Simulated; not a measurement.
# Zr3Ti2N5: from a guess to a relaxed structure, part 3 of 4

The task: take a trial cell of Zr3Ti2N5 to zero force and stress.

DFT PBE, scalar-relativistic, plane waves, PAW. Earlier steps stand in the parts before.

**4. Final relaxation**

The end of the coarse run is made exact in the group found at a tolerance of 0.06 Å and reduced to its primitive cell. The moments had died out, so spin is switched off.

The input, input.yaml:

```yaml
crystal:
  lattice:
    - [-1.5881267255, 1.5881267255, 11.1536404721]
    - [1.5881267255, -1.5881267255, 11.1536404721]
    - [1.5881267255, 1.5881267255, -11.1536404721]
  atoms:
    - { symbol: Zr, position: [0.3946843569, 0.3946843569, 0.0] }
    - { symbol: Zr, position: [0.0, 0.0, 0.0] }
    - { symbol: Zr, position: [0.6053156431, 0.6053156431, 0.0] }
    - { symbol: Ti, position: [0.7952864052, 0.7952864052, 0.0] }
    - { symbol: Ti, position: [0.2047135948, 0.2047135948, 0.0] }
    - { symbol: "N", position: [0.703829241, 0.703829241, 0.0] }
    - { symbol: "N", position: [0.296170759, 0.296170759, 0.0] }
    - { symbol: "N", position: [0.8952249157, 0.8952249157, 0.0] }
    - { symbol: "N", position: [0.5, 0.5, 0.0] }
    - { symbol: "N", position: [0.1047750843, 0.1047750843, 0.0] }
basis:
  ecutwfc: 420
kpoints:
  mp_grid: { grid: [16, 16, 16] }
hamiltonian:
  xc: pbe
scf:
  occupations: { method: gaussian, width: 0.1 }
output:
  forces: true
  stress: true
  eigenvalues: true
relax:
  adjacent_minimum: "off"
  f_tol: 0.01
  max_steps: 80
  cell: { stress_tol: 0.05 }
```

Started as:

```bash
dft run input.yaml --threads 4 --pin off --max-ram 8192MiB --backend cpu --events-out ev --progress --plain --runs-dir out
```

The program printed:

```text
Warning: RAYON_NUM_THREADS=4 ignored (pool sized by the plan → 4); use --threads N
basis.fft_grid_basis auto: the FFT boxes are laid along the combinations [[1, 0, 1], [0, 1, 1], [0, 0, 1]] of the cell's own vectors, 3.176, 3.176 and 11.378 Å long. The dense box has 24×24×80 points. Along the cell's own vectors, as sized, it would have 80×80×80, 11.11 times as many. Of the 16 symmetry operations that the crystal satisfies within crystal.symmetry.tolerance (time reversal apart; of a slab, those that keep its plane) the dense box along the cell's own vectors carries 16, and the one as laid loses 12 of those. basis.fft_grid_basis: typed keeps the cell's own vectors: state it where this run's energies or levels are differenced outside the engine with another run's, or held beside a run that keeps those vectors.
Engine: dft, aarch64-unknown-linux-gnu
Pseudopotentials: kind: paw
Pseudopotential: Zr, paw, valence charge 12, recommended cutoff 420 eV (normal), Zr.paw
Pseudopotential: Ti, paw, valence charge 12, recommended cutoff 420 eV (normal), Ti.paw
Pseudopotential: N, paw, valence charge 5, recommended cutoff 420 eV (normal), N.paw
Functional definition: PBE
  parameter kappa = 0.804
  parameter beta = 0.06672455060314922
  exchange = pbe_x(kappa = kappa, mu = beta*pi^2/3)
  correlation = pbe_c(beta = beta)
Crystal: 10 atoms, lattice volume = 112.524 Å³
Basis set: ecut = 420 eV, 2217 PW (Γ), FFT grids on a1+a3, a2+a3, a3, exchange–correlation on 48×48×160 points (8 copies of the dense FFT grid, shifted against one another)
Bands: 53, of which v1, the nominal top of the filled ones, is band 43 counted from 1 (42 counted from 0)
Symmetry: 16 space group operations
Space group: I4/mmm (ITA 139), of the structure as read, at distance tolerance 4.8e-5 Å
k-points: 349 of 4096
Non-local potential: Zr, projectors of the file, l = 0: 3, l = 1: 2, l = 2: 2, l = 3: 2
Non-local potential: Ti, projectors of the file, l = 0: 3, l = 1: 2, l = 2: 3, l = 3: 1
Non-local potential: N, projectors of the file, l = 0: 2, l = 1: 2, l = 2: 1
PAW form: soft (Blöchl's): semilocal exchange-correlation on the pseudo side does not see the compensation charge
PAW one-centre angular grid: Zr, 590 points (default); XC on 64 Gauss nodes
PAW one-centre angular grid: Ti, 590 points (default); XC on 64 Gauss nodes
PAW one-centre angular grid: N, 110 points (default); XC on 64 Gauss nodes
Initial density: superposition of atomic densities (neutral atoms: chi_scale 0, normalization atom), corrected by the library's trained network
Initial wavefunctions: pseudopotential atomic-orbital guess
Functional: x = pbe(κ = 0.804, μ = 0.2195149727645171), c = pbe(β = 0.06672455060314922)
SCF iter   1: F=—  HF=-19487.627011 eV  |F-HF|=—  |Δ(HF+E_count)|=         —  Δρ=2.37e-3  dr2=3.69e-2  ethr=1.77e-3  ⟨swp⟩=4.5  Hψ=68229  notcnv=0
preconditioner: auto → Kerker (q_TF=auto, 2.604 Å⁻¹)  [metal: Δε(μ)=0.001 eV  Ē_g=8.489 eV  σ=0.100 eV  W_gap=0.00  n_scr=32 (ndim 8)  ℏωp=23.5 eV  f_vac=0.000  D(μ)=4.01/eV (n_scr^D=32)]
SCF iter   2: F=—  HF=-19487.624372 eV  |F-HF|=—  |Δ(HF+E_count)|=   2.64e-3  Δρ=1.39e-3  dr2=1.87e-2  ethr=4.34e-5  ⟨swp⟩=1.0  Hψ=21292  notcnv=0
SCF iter   3: F=—  HF=-19487.623515 eV  |F-HF|=—  |Δ(HF+E_count)|=   8.57e-4  Δρ=3.75e-4  dr2=3.75e-4  ethr=2.20e-5  ⟨swp⟩=1.5  Hψ=17590  notcnv=0
SCF iter   4: F=—  HF=-19487.623466 eV  |F-HF|=—  |Δ(HF+E_count)|=   4.93e-5  Δρ=1.24e-4  dr2=7.08e-5  ethr=4.41e-7  ⟨swp⟩=2.1  Hψ=22450  notcnv=0
SCF iter   5: F=—  HF=-19487.623513 eV  |F-HF|=—  |Δ(HF+E_count)|=   4.73e-5  Δρ=3.53e-5  dr2=3.64e-6  ethr=8.33e-8  ⟨swp⟩=2.2  Hψ=23053  notcnv=0
SCF iter   6: F=—  HF=-19487.623513 eV  |F-HF|=—  |Δ(HF+E_count)|=   2.64e-7  Δρ=1.20e-5  dr2=3.62e-7  ethr=4.28e-9  ⟨swp⟩=2.1  Hψ=26078  notcnv=0
SCF iter   7: F=-19487.623513 eV  HF=-19487.623513 eV  |F-HF|=6.01e-9  |Δ(HF+E_count)|=   1.69e-8  Δρ=2.99e-6  dr2=1.10e-8  ethr=1.18e-10  ⟨swp⟩=9.3  Hψ=68600  notcnv=0
SCF 1 converged in 7 iterations: F = -19487.623513 eV  dr2 = 1.10e-8
relax step   1: F+E_penalty+E_count = -19487.62351287 eV  Δ(F+E_penalty+E_count) = +0.000e0 eV  max|allowed force component| = 6.032e-2 eV/Å  Δτ_max = 0.0000 Å  P = -0.377 GPa  Ω = 112.524 Å³  (7 SCF iters, dr2 threshold 1.00e-7 eV, accepted)
Crystal: 10 atoms, lattice volume = 112.247 Å³
Initial density: handed on by an earlier stage of this run
Initial wavefunctions: those handed on with the density
iter 1 solved again at ethr=4.08e-6 eV; its pass at ethr=3.10e-3 eV (dr2=3.47e-3 eV) is discarded
SCF iter   1: F=—  HF=-19487.624959 eV  |F-HF|=—  |Δ(HF+E_count)|=         —  Δρ=8.16e-4  dr2=3.44e-3  ethr=4.08e-6  ⟨swp⟩=1.0  Hψ=65961  notcnv=0
preconditioner: auto → Kerker (q_TF=auto, 2.605 Å⁻¹)  [metal: Δε(μ)=0.002 eV  Ē_g=8.497 eV  σ=0.100 eV  W_gap=0.01  n_scr=32 (ndim 8)  ℏωp=23.5 eV  f_vac=0.000  D(μ)=4.02/eV (n_scr^D=32)]
SCF iter   2: F=—  HF=-19487.624810 eV  |F-HF|=—  |Δ(HF+E_count)|=   1.48e-4  Δρ=3.94e-4  dr2=1.24e-3  ethr=4.05e-6  ⟨swp⟩=1.0  Hψ=18497  notcnv=0
SCF iter   3: F=—  HF=-19487.624741 eV  |F-HF|=—  |Δ(HF+E_count)|=   6.89e-5  Δρ=7.56e-5  dr2=4.81e-5  ethr=1.46e-6  ⟨swp⟩=1.2  Hψ=18573  notcnv=0
SCF iter   4: F=—  HF=-19487.624786 eV  |F-HF|=—  |Δ(HF+E_count)|=   4.41e-5  Δρ=3.04e-5  dr2=3.04e-6  ethr=5.66e-8  ⟨swp⟩=2.2  Hψ=23939  notcnv=0
iter 5 did not close the SCF: its close was put off for the readings that it lacked (scf_convergence_deferred on its scf_iter line)
SCF iter   5: F=-19487.624785 eV  HF=-19487.624785 eV  |F-HF|=1.37e-7  |Δ(HF+E_count)|=   4.22e-7  Δρ=8.00e-6  dr2=1.91e-7  ethr=3.58e-9  ⟨swp⟩=2.0  Hψ=22548  notcnv=0
SCF iter   6: F=-19487.624785 eV  HF=-19487.624785 eV  |F-HF|=1.38e-8  |Δ(HF+E_count)|=   2.73e-8  Δρ=2.63e-6  dr2=1.88e-8  ethr=2.24e-10  ⟨swp⟩=3.1  Hψ=59084  notcnv=0
SCF 2 converged in 6 iterations: F = -19487.624785 eV  dr2 = 1.88e-8
relax step   2: F+E_penalty+E_count = -19487.62478505 eV  Δ(F+E_penalty+E_count) = -1.272e-3 eV  max|allowed force component| = 2.261e-2 eV/Å  Δτ_max = 0.0042 Å  P = +0.220 GPa  Ω = 112.247 Å³  energy of the carried Pulay correction = +7.068e-4 eV  (6 SCF iters, dr2 threshold 6.80e-7 eV, accepted)
Crystal: 10 atoms, lattice volume = 112.333 Å³
iter 1 solved again at ethr=9.76e-8 eV; its pass at ethr=3.10e-3 eV (dr2=8.29e-5 eV) is discarded
SCF iter   1: F=—  HF=-19487.624636 eV  |F-HF|=—  |Δ(HF+E_count)|=         —  Δρ=1.83e-4  dr2=8.50e-5  ethr=9.76e-8  ⟨swp⟩=1.5  Hψ=71070  notcnv=0
preconditioner: auto → Kerker (q_TF=auto, 2.604 Å⁻¹)  [metal: Δε(μ)=0.001 eV  Ē_g=8.484 eV  σ=0.100 eV  W_gap=0.01  n_scr=32 (ndim 8)  ℏωp=23.5 eV  f_vac=0.000  D(μ)=4.04/eV (n_scr^D=32)]
SCF iter   2: F=—  HF=-19487.624679 eV  |F-HF|=—  |Δ(HF+E_count)|=   4.30e-5  Δρ=7.69e-5  dr2=2.55e-5  ethr=9.76e-8  ⟨swp⟩=1.1  Hψ=18541  notcnv=0
SCF iter   3: F=—  HF=-19487.624678 eV  |F-HF|=—  |Δ(HF+E_count)|=   1.91e-6  Δρ=1.84e-5  dr2=2.47e-6  ethr=3.00e-8  ⟨swp⟩=1.0  Hψ=18506  notcnv=0
iter 4 did not close the SCF: its close was put off for the readings that it lacked (scf_convergence_deferred on its scf_iter line)
SCF iter   4: F=-19487.624677 eV  HF=-19487.624677 eV  |F-HF|=8.77e-8  |Δ(HF+E_count)|=   1.52e-7  Δρ=6.45e-6  dr2=1.07e-7  ethr=2.90e-9  ⟨swp⟩=1.1  Hψ=18557  notcnv=0
iter 5 did not close the SCF: its close was put off for the readings that it lacked (scf_convergence_deferred on its scf_iter line)
SCF iter   5: F=-19487.624677 eV  HF=-19487.624677 eV  |F-HF|=1.44e-8  |Δ(HF+E_count)|=   1.09e-8  Δρ=2.02e-6  dr2=1.63e-8  ethr=1.25e-10  ⟨swp⟩=2.1  Hψ=23006  notcnv=0
SCF iter   6: F=-19487.624677 eV  HF=-19487.624677 eV  |F-HF|=1.01e-9  |Δ(HF+E_count)|=   1.74e-9  Δρ=6.34e-7  dr2=1.29e-9  ethr=1.92e-11  ⟨swp⟩=1.8  Hψ=44738  notcnv=0
SCF 3 converged in 6 iterations: F = -19487.624677 eV  dr2 = 1.29e-9
relax step   3: F+E_penalty+E_count = -19487.62467734 eV  Δ(F+E_penalty+E_count) = +1.077e-4 eV  max|allowed force component| = 1.031e-2 eV/Å  Δτ_max = 0.0008 Å  P = +0.016 GPa  Ω = 112.333 Å³  energy of the carried Pulay correction = +4.867e-4 eV  (6 SCF iters, dr2 threshold 2.87e-7 eV, accepted)
Crystal: 10 atoms, lattice volume = 112.337 Å³
iter 1 solved again at ethr=2.74e-8 eV; its pass at ethr=3.10e-3 eV (dr2=2.33e-5 eV) is discarded
SCF iter   1: F=—  HF=-19487.624630 eV  |F-HF|=—  |Δ(HF+E_count)|=         —  Δρ=7.96e-5  dr2=2.26e-5  ethr=2.74e-8  ⟨swp⟩=1.6  Hψ=66695  notcnv=0
preconditioner: auto → Kerker (q_TF=auto, 2.604 Å⁻¹)  [metal: Δε(μ)=0.001 eV  Ē_g=8.485 eV  σ=0.100 eV  W_gap=0.01  n_scr=32 (ndim 8)  ℏωp=23.5 eV  f_vac=0.000  D(μ)=4.03/eV (n_scr^D=32)]
SCF iter   2: F=—  HF=-19487.624683 eV  |F-HF|=—  |Δ(HF+E_count)|=   5.30e-5  Δρ=4.53e-5  dr2=9.22e-6  ethr=2.66e-8  ⟨swp⟩=1.5  Hψ=19383  notcnv=0
SCF iter   3: F=—  HF=-19487.624680 eV  |F-HF|=—  |Δ(HF+E_count)|=   3.18e-6  Δρ=8.39e-6  dr2=1.78e-7  ethr=1.09e-8  ⟨swp⟩=1.2  Hψ=18649  notcnv=0
SCF iter   4: F=—  HF=-19487.624680 eV  |F-HF|=—  |Δ(HF+E_count)|=   8.07e-9  Δρ=2.97e-6  dr2=2.99e-8  ethr=2.10e-10  ⟨swp⟩=2.0  Hψ=22558  notcnv=0
iter 5 did not close the SCF: its close was put off for the readings that it lacked (scf_convergence_deferred on its scf_iter line)
SCF iter   5: F=-19487.624680 eV  HF=-19487.624680 eV  |F-HF|=3.05e-9  |Δ(HF+E_count)|=   2.53e-9  Δρ=1.06e-6  dr2=3.65e-9  ethr=3.51e-11  ⟨swp⟩=2.0  Hψ=24062  notcnv=0
SCF iter   6: F=-19487.624680 eV  HF=-19487.624680 eV  |F-HF|=4.40e-10  |Δ(HF+E_count)|=  3.71e-10  Δρ=3.28e-7  dr2=5.23e-10  ethr=4.30e-12  ⟨swp⟩=2.0  Hψ=56941  notcnv=0
SCF 4 converged in 6 iterations: F = -19487.624680 eV  dr2 = 5.23e-10
relax step   4: F+E_penalty+E_count = -19487.62467990 eV  Δ(F+E_penalty+E_count) = -2.558e-6 eV  max|allowed force component| = 1.113e-3 eV/Å  Δτ_max = 0.0006 Å  P = +0.003 GPa  Ω = 112.337 Å³  energy of the carried Pulay correction = +4.768e-4 eV  (6 SCF iters, dr2 threshold 9.22e-9 eV, accepted)
Initial wavefunctions: pseudopotential atomic-orbital guess (no wavefunctions were taken with the density)
iter 1 solved again at ethr=1.91e-7 eV; its pass at ethr=3.10e-3 eV (dr2=1.63e-4 eV) is discarded
SCF iter   1: F=—  HF=-19487.624159 eV  |F-HF|=—  |Δ(HF+E_count)|=         —  Δρ=1.21e-5  dr2=5.20e-8  ethr=1.91e-7  ⟨swp⟩=3.2  Hψ=115390  notcnv=0
eigensolver tolerance schedule: the retry pair's looser diagonalisation over-reported the residual by 3128.04 of it (diagonalisation noise at 0.24 of the residual, at the tolerance the schedule requests for it); recorded, not acted on — ethr = c·dr2/N_el stays at c = 1.0e-1
SCF iter   2: F=—  HF=-19487.624212 eV  |F-HF|=—  |Δ(HF+E_count)|=   5.26e-5  Δρ=5.44e-6  dr2=7.62e-9  ethr=6.12e-11  ⟨swp⟩=3.1  Hψ=38897  notcnv=0
SCF iter   3: F=—  HF=-19487.624212 eV  |F-HF|=—  |Δ(HF+E_count)|=   7.89e-9  Δρ=3.22e-6  dr2=2.83e-9  ethr=8.97e-12  ⟨swp⟩=1.0  Hψ=18502  notcnv=0
iter 4 did not close the SCF: its close was put off for the readings that it lacked (scf_convergence_deferred on its scf_iter line)
SCF iter   4: F=-19487.624212 eV  HF=-19487.624212 eV  |F-HF|=2.18e-11  |Δ(HF+E_count)|=   4.18e-9  Δρ=3.17e-7  dr2=8.11e-11  ethr=3.33e-12  ⟨swp⟩=2.0  Hψ=25736  notcnv=0
iter 5 did not close the SCF: its close was put off for the readings that it lacked (scf_convergence_deferred on its scf_iter line)
SCF iter   5: F=-19487.624212 eV  HF=-19487.624212 eV  |F-HF|=3.64e-12  |Δ(HF+E_count)|=  1.46e-11  Δρ=1.27e-7  dr2=1.77e-11  ethr=1.00e-12  ⟨swp⟩=1.0  Hψ=18497  notcnv=0
iter 6 did not close the SCF: its close was put off for the readings that it lacked (scf_convergence_deferred on its scf_iter line)
SCF iter   6: F=-19487.624212 eV  HF=-19487.624212 eV  |F-HF|=7.28e-12  |Δ(HF+E_count)|=  1.46e-11  Δρ=2.69e-8  dr2=1.31e-12  ethr=1.00e-12  ⟨swp⟩=1.0  Hψ=18497  notcnv=0
iter 7 did not close the SCF: its close was put off for the readings that it lacked (scf_convergence_deferred on its scf_iter line)
SCF iter   7: F=-19487.624212 eV  HF=-19487.624212 eV  |F-HF|=7.28e-12  |Δ(HF+E_count)|=  1.46e-11  Δρ=1.36e-8  dr2=3.48e-13  ethr=1.00e-12  ⟨swp⟩=1.0  Hψ=18497  notcnv=0
SCF iter   8: F=-19487.624212 eV  HF=-19487.624212 eV  |F-HF|=0.00e0  |Δ(HF+E_count)|=  7.28e-12  Δρ=2.56e-9  dr2=1.55e-14  ethr=1.00e-12  ⟨swp⟩=2.5  Hψ=45022  notcnv=0
SCF 5 converged in 8 iterations: F = -19487.624212 eV  dr2 = 1.55e-14
relax step   5: F+E_penalty+E_count = -19487.62421165 eV  Δ(F+E_penalty+E_count) = +4.683e-4 eV  max|allowed force component| = 1.088e-3 eV/Å  Δτ_max = 0.0000 Å  P = -0.003 GPa  Ω = 112.337 Å³  stress off target by 5.01e-3 GPa  SCF on the basis re-selected at this cell (its energy is not comparable with the rows above)  (8 SCF iters)
basis re-selected at this cell: Δ(F+E_penalty+E_count) = +4.683e-4 eV, ΔP = -0.006 GPa vs the last step (what re-selecting the basis moved, of the pressure what is left beyond the Pulay correction that the steps carried, after the strain that the cell walked since its last selection, with what the two solves' SCF thresholds leave and, on support functions, any second-order correction that the steps lacked; it is no measure of the basis error at this ecutwfc). This SCF's stress stands 5.01e-3 GPa from its target on what of the cell is left free (relax.cell.stress_tol is 5.00e-2 GPa) and its largest allowed force component is 1.09e-3 eV/Å (relax.f_tol is 1.00e-2 eV/Å): within both
SCF converged after 8 iterations
Free energy (F): -19487.624212 eV
Harris-Foulkes:  -19487.624212 eV  (|F-HF|=0.00e0)
Internal energy: -19487.604051 eV  (E = F + TS)
E sigma→0 (E₀):  -19487.614131 eV
Entropy (-TS):   -0.020161 eV (-2.016 meV/atom)
Fermi energy:    17.137155 eV
--- Per-component energies (eV) ---
  E_band       = -284.367926
  E_kinetic    = 2213.287932
  E_local      = -3647.788355  (includes V_loc(G=0)·N_el)
  E_nonlocal   = 472.741985
  E_hartree    = 1281.634669
  E_xc         = -991.648371
  E_vxc        = -1214.046553  (∫ρ·V_xc dr)
  E_paw        = -11589.098117  (= ΣΔE_a)
  E_vpaw       = -671.833144  (= ΣTr[D̂ρ^β])
  E_aug_tail   = 0.000868  (compensation charges beyond the density's cutoff)
  E_ewald      = -7226.734663
  E_smearing   = -0.020161  (= −TS)
  E_closure    = 0.000000  (closes the sum)
  Σ components = -19487.624212   (vs F -19487.624212, Δ=0.00e0)
--- Forces (eV/Å), atoms counted from 1 ---
  atom   1  Zr     0.00000000     0.00000000     0.00108755
  atom   2  Zr     0.00000000     0.00000000    -0.00000000
  atom   3  Zr    -0.00000000     0.00000000    -0.00108755
  atom   4  Ti    -0.00000000    -0.00000000     0.00008536
  atom   5  Ti     0.00000000    -0.00000000    -0.00008536
  atom   6  N      0.00000000    -0.00000000     0.00093111
  atom   7  N     -0.00000000     0.00000000    -0.00093111
  atom   8  N     -0.00000000     0.00000000     0.00035628
  atom   9  N     -0.00000000     0.00000000    -0.00000000
  atom  10  N      0.00000000     0.00000000    -0.00035628
  max |Σ_I F_I| component: 4.34e-19 eV/Å
--- Stress (GPa, compression-positive) ---
       -0.005008      -0.000000       0.000000
       -0.000000      -0.005008       0.000000
        0.000000       0.000000       0.001093
  P = ⅓ Tr σ = -0.0030 GPa (-0.030 kbar)
--- Band table (eV; the first three rows and the last of 349) ---
  k-point 0: bands = ["-40.7671", "-40.7109", "-32.3293", "-32.2230", "-32.1822", "-17.1090", "-17.0059", "-17.0059", "-16.8999", "-16.8999", "-16.8994", "-10.8399", "-10.5017", "-10.2360", "-10.2360", "-10.1544", "-10.0863", "-10.0863", "-9.9935", "-9.9935", "0.6903", "1.3963", "1.4270", "1.4764", "1.8647", "11.5644", "11.6327", "11.6724", "11.8291", "13.6521", "13.6521", "13.8706", "13.8706", "13.9143", "14.0296", "14.0296", "14.0373", "14.0373", "14.2572", "14.6838", "14.7069", "14.7069", "15.4861", "15.5276", "16.6628", "16.6628", "16.7412", "17.5773", "17.9460", "18.2364", "18.7302", "18.7302", "18.8766"]
  k-point 1: bands = ["-40.7649", "-40.7108", "-32.3224", "-32.2183", "-32.1796", "-17.1093", "-17.0181", "-17.0127", "-16.9067", "-16.9045", "-16.8918", "-10.8295", "-10.5261", "-10.2614", "-10.2355", "-10.2108", "-10.1088", "-10.0623", "-10.0320", "-10.0130", "0.7905", "1.5026", "1.5275", "1.5598", "1.9126", "11.5049", "11.5556", "11.6582", "11.7664", "13.2125", "13.2912", "13.3895", "13.4683", "13.5384", "13.5779", "13.6172", "13.6422", "14.0239", "14.5139", "14.5215", "14.8657", "14.9661", "15.9104", "15.9669", "16.5297", "16.9577", "17.0346", "17.7625", "18.2009", "18.4042", "18.6255", "18.8286", "18.8888"]
  k-point 2: bands = ["-40.7585", "-40.7104", "-32.3028", "-32.2048", "-32.1723", "-17.1115", "-17.0431", "-17.0321", "-16.9239", "-16.9179", "-16.8792", "-10.8029", "-10.5870", "-10.3333", "-10.3029", "-10.2513", "-10.1724", "-10.1198", "-10.0680", "-10.0536", "1.0485", "1.7719", "1.7749", "1.7944", "2.0368", "11.3106", "11.3145", "11.5800", "11.6115", "12.5648", "12.5716", "12.6524", "12.6843", "12.8302", "12.9249", "12.9620", "13.1723", "13.2139", "14.2070", "14.2154", "15.9257", "15.9435", "16.1488", "16.8297", "16.8338", "17.5737", "17.7320", "17.9173", "18.3686", "18.6589", "18.6847", "18.8026", "19.1343"]
  k-point 348: bands = ["-40.7671", "-40.7109", "-32.3293", "-32.2230", "-32.1822", "-17.1089", "-17.0059", "-17.0059", "-16.8999", "-16.8999", "-16.8994", "-10.8414", "-10.4979", "-10.2360", "-10.2360", "-10.1568", "-10.0864", "-10.0864", "-9.9935", "-9.9935", "0.9157", "0.9618", "1.4018", "1.6423", "1.9401", "11.0833", "11.1769", "12.2374", "13.2245", "13.3146", "13.6244", "13.6244", "13.8353", "13.8423", "13.8423", "14.0585", "14.0585", "14.3239", "14.3239", "14.3542", "14.3542", "14.6145", "14.7863", "16.1619", "16.5242", "17.1231", "17.1231", "17.5787", "17.8561", "17.8561", "18.2308", "18.4473", "19.2856"]
--- Relaxed structure (4 steps of the walk, 4 accepted, 1 SCFs on fresh bases) ---
  F+E_penalty+E_count = -19487.62421165 eV   max|allowed force component| = 1.088e-3 eV/Å   (the final SCF, on the basis selected at the relaxed cell)
  cell:  # Å, volume = 112.3370 Å³
    - [-1.5868684221100082, 1.5868684221100082, 11.152722792724028]
    - [1.5868684221100082, -1.5868684221100082, 11.152722792724028]
    - [1.5868684221100082, 1.5868684221100082, -11.152722792724028]
  atoms:
    - { symbol: Zr, position: [0.39475884229749914, 0.39475884229749914, -2.387809116942348e-34] }
    - { symbol: Zr, position: [-6.318398139857691e-21, -6.318398139857576e-21, 6.113504007337291e-35] }
    - { symbol: Zr, position: [0.6052411577025011, 0.6052411577025011, -2.7734956222672685e-34] }
    - { symbol: Ti, position: [0.7954619453443927, 0.7954619453443927, 5.68946509660003e-34] }
    - { symbol: Ti, position: [0.20453805465560784, 0.20453805465560784, 6.3213289024009455e-34] }
    - { symbol: N, position: [0.7037575048915842, 0.7037575048915842, -5.039472002638089e-34] }
    - { symbol: N, position: [0.29624249510841605, 0.29624249510841605, -4.411304573109374e-34] }
    - { symbol: N, position: [0.8953839716977336, 0.8953839716977336, 1.0538408717639043e-34] }
    - { symbol: N, position: [0.5000000000000001, 0.5000000000000001, -7.651277056330496e-34] }
    - { symbol: N, position: [0.10461602830226645, 0.10461602830226645, 2.2785297097469175e-34] }
```

It took 2.8 min on 4 threads of Arm Neoverse V1, shared host; peak memory 1.6 GiB.

The steps of the relaxation:

| step | E - E(step 1) (eV/cell) | largest force component (eV/Å) | pressure (GPa) | volume (Å³) |
| --- | --- | --- | --- | --- |
| 1 | 0.0000 | 0.0603 | -0.38 | 112.52 |
| 2 | -0.0013 | 0.0226 | 0.22 | 112.25 |
| 3 | -0.0012 | 0.0103 | 0.02 | 112.33 |
| 4 | -0.0012 | 0.0011 | 0.00 | 112.34 |
| 5 | -0.0007 | 0.0011 | 0.00 | 112.34 |

Step 1 is the start. Step 5 repeats the geometry before it on a plane-wave basis chosen anew for that cell, so its energy need not be comparable with the rows above.

Lengths and angles in the start's conventional setting:

|  | before | after | change |
| --- | --- | --- | --- |
| a (Å) | 3.176 | 3.174 | -0.1 % |
| b (Å) | 3.176 | 3.174 | -0.1 % |
| c (Å) | 22.307 | 22.305 | 0.0 % |
| volume (Å³/atom) | 11.25 | 11.23 | -0.2 % |
| shortest distance (Å) | 2.040 | 2.046 | +0.3 % |
| space group (0.01 Å) | I4/mmm | I4/mmm | same |

Forces and stress were held to the start's 16 operations: a distortion of lower symmetry was not tested.

[end of part 3 of 4]
